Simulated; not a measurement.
# Ionisation of Tm: one atom, several choices of relativity

Aim: the ionisation energy of Tm ([Xe] 4f13 6s2) to Tm⁺ ([Xe] 4f13 6s1) for each choice of relativity, and which comes nearest the tabulated value.

The numbers are computed with a radial shooting solver on a logarithmic mesh, Libxc functionals (Kohn-Sham, PBE, spin-unpolarised, spherical densities), except any that are marked as measured or tabulated.

## 1. Starting point

| Item | Value |
| --- | --- |
| element | thulium (Z = 69) |
| charge | 0 |
| electrons | 69 |
| configuration | [Xe] 4f13 6s2 |
| ion | Tm⁺, [Xe] 4f13 6s1 |
| choices | non-relativistic; scalar-relativistic; Dirac, 2j+1 shares; Dirac, low j first; scalar-relativistic, finite nucleus; Dirac, 2j+1 shares, finite nucleus; Dirac, c × 2; Dirac, c × 3; Dirac, c × 5 |

## 2. non-relativistic: Tm

The run's settings:

```text
Z 69
configuration [Xe] 4f13 6s2 5d0 6p0
relativity non-relativistic
functional pbe,pbe
spin unpolarised
nucleus point
```

## 3. non-relativistic: Tm⁺

The run's settings:

```text
Z 69
configuration [Xe] 4f13 6s1
relativity non-relativistic
functional pbe,pbe
spin unpolarised
nucleus point
```

## 4. scalar-relativistic: Tm

The run's settings:

```text
Z 69
configuration [Xe] 4f13 6s2 5d0 6p0
relativity scalar-relativistic
functional pbe,pbe
spin unpolarised
nucleus point
c 137.035999084
```

## 5. scalar-relativistic: Tm⁺

The run's settings:

```text
Z 69
configuration [Xe] 4f13 6s1
relativity scalar-relativistic
functional pbe,pbe
spin unpolarised
nucleus point
c 137.035999084
```

## 6. Dirac, 2j+1 shares: Tm

The run's settings:

```text
Z 69
configuration [Xe] 4f13 6s2 5d0 6p0
relativity Dirac
functional pbe,pbe
spin unpolarised
j_filling average
nucleus point
c 137.035999084
```

## 7. Dirac, 2j+1 shares: Tm⁺

Changes since step 6:

```diff
@@ -1,3 +1,3 @@
 Z 69
-configuration [Xe] 4f13 6s2 5d0 6p0
+configuration [Xe] 4f13 6s1
 relativity Dirac
```

## 8. Dirac, low j first: Tm

The run's settings:

```text
Z 69
configuration [Xe] 4f13 6s2 5d0 6p0
relativity Dirac
functional pbe,pbe
spin unpolarised
j_filling energy
nucleus point
c 137.035999084
```

## 9. Dirac, low j first: Tm⁺

Changes since step 8:

```diff
@@ -1,3 +1,3 @@
 Z 69
-configuration [Xe] 4f13 6s2 5d0 6p0
+configuration [Xe] 4f13 6s1
 relativity Dirac
```

## 10. scalar-relativistic, finite nucleus: Tm

The run's settings:

```text
Z 69
configuration [Xe] 4f13 6s2 5d0 6p0
relativity scalar-relativistic
functional pbe,pbe
spin unpolarised
nucleus finite rms 5.2256 fm
c 137.035999084
```

## 11. scalar-relativistic, finite nucleus: Tm⁺

The run's settings:

```text
Z 69
configuration [Xe] 4f13 6s1
relativity scalar-relativistic
functional pbe,pbe
spin unpolarised
nucleus finite rms 5.2256 fm
c 137.035999084
```

## 12. Dirac, 2j+1 shares, finite nucleus: Tm

The run's settings:

```text
Z 69
configuration [Xe] 4f13 6s2 5d0 6p0
relativity Dirac
functional pbe,pbe
spin unpolarised
j_filling average
nucleus finite rms 5.2256 fm
c 137.035999084
```

## 13. Dirac, 2j+1 shares, finite nucleus: Tm⁺

Changes since step 12:

```diff
@@ -1,3 +1,3 @@
 Z 69
-configuration [Xe] 4f13 6s2 5d0 6p0
+configuration [Xe] 4f13 6s1
 relativity Dirac
```

## 14. Dirac, c × 2: Tm

The run's settings:

```text
Z 69
configuration [Xe] 4f13 6s2 5d0 6p0
relativity Dirac
functional pbe,pbe
spin unpolarised
j_filling average
nucleus point
c 274.072
```

## 15. Dirac, c × 2: Tm⁺

The run's settings:

```text
Z 69
configuration [Xe] 4f13 6s1
relativity Dirac
functional pbe,pbe
spin unpolarised
j_filling average
nucleus point
c 274.072
```

## 16. Dirac, c × 3: Tm

The run's settings:

```text
Z 69
configuration [Xe] 4f13 6s2 5d0 6p0
relativity Dirac
functional pbe,pbe
spin unpolarised
j_filling average
nucleus point
c 411.108
```

## 17. Dirac, c × 3: Tm⁺

The run's settings:

```text
Z 69
configuration [Xe] 4f13 6s1
relativity Dirac
functional pbe,pbe
spin unpolarised
j_filling average
nucleus point
c 411.108
```

## 18. Dirac, c × 5: Tm

The run's settings:

```text
Z 69
configuration [Xe] 4f13 6s2 5d0 6p0
relativity Dirac
functional pbe,pbe
spin unpolarised
j_filling average
nucleus point
c 685.18
```

## 19. Dirac, c × 5: Tm⁺

The run's settings:

```text
Z 69
configuration [Xe] 4f13 6s1
relativity Dirac
functional pbe,pbe
spin unpolarised
j_filling average
nucleus point
c 685.18
```

What does the calculation give? Wanted: for each run, relativity; E(Tm); Δ-SCF; −ε(HOMO); <r> HOMO; error.

**Answer**, as computed:

```csv
relativity,E(Tm) (hartree),Δ-SCF (eV),−ε(HOMO) (eV),<r> HOMO (bohr),error (eV)
non-relativistic,-12943.9098,5.969,3.577,4.286,-0.22
scalar-relativistic,-13567.4694,6.457,3.095,0.8113,+0.27
"Dirac, 2j+1 shares",-13582.1631,6.461,2.570,0.8236,+0.28
"Dirac, low j first",-13582.1820,6.461,2.539,0.8243,+0.28
"scalar-relativistic, finite nucleus",-13566.0063,6.456,3.098,0.8113,+0.27
"Dirac, 2j+1 shares, finite nucleus",-13580.6890,6.460,2.573,0.8236,+0.28
"Dirac, c × 2",-13088.1331,6.067,3.635,4.217,-0.12
"Dirac, c × 3",-13006.9307,6.011,3.602,4.256,-0.17
"Dirac, c × 5",-12966.4052,5.984,3.586,4.275,-0.20
```

What this shows: The NIST Atomic Spectra Database lists 6.184 eV (measured). Nearest is non-relativistic (-0.22 eV off), farthest Dirac, 2j+1 shares (+0.28 eV). A non-relativistic run comes nearest only by cancelling errors. Runs with a scaled speed of light are not ranked. The ionisation energies span 0.49 eV, the total energies of Tm 17368 eV (scaled speeds of light included): most of the change in the total cancels in the difference. From the non-relativistic level to Dirac, 2j+1 shares, finite nucleus the 1s level goes from -55079 to -59203 eV and the ionisation energy moves by +0.49 eV. Levels marked c × scale the speed of light and are no model of nature. Spin polarisation and multiplet splitting of open shells are left out at every level. The highest level changes shell from one choice to another, so −ε(HOMO) and Δ-SCF need not concern the same electron.

**Sources of the measured values.**

NIST Atomic Spectra Database reports: ionisation energy of Tm 6.1844 eV.

Time and hardware: 18 timed runs behind this took 0.14 to 0.43 s of wall time each (median 0.21 s), on one thread (processor not recorded).
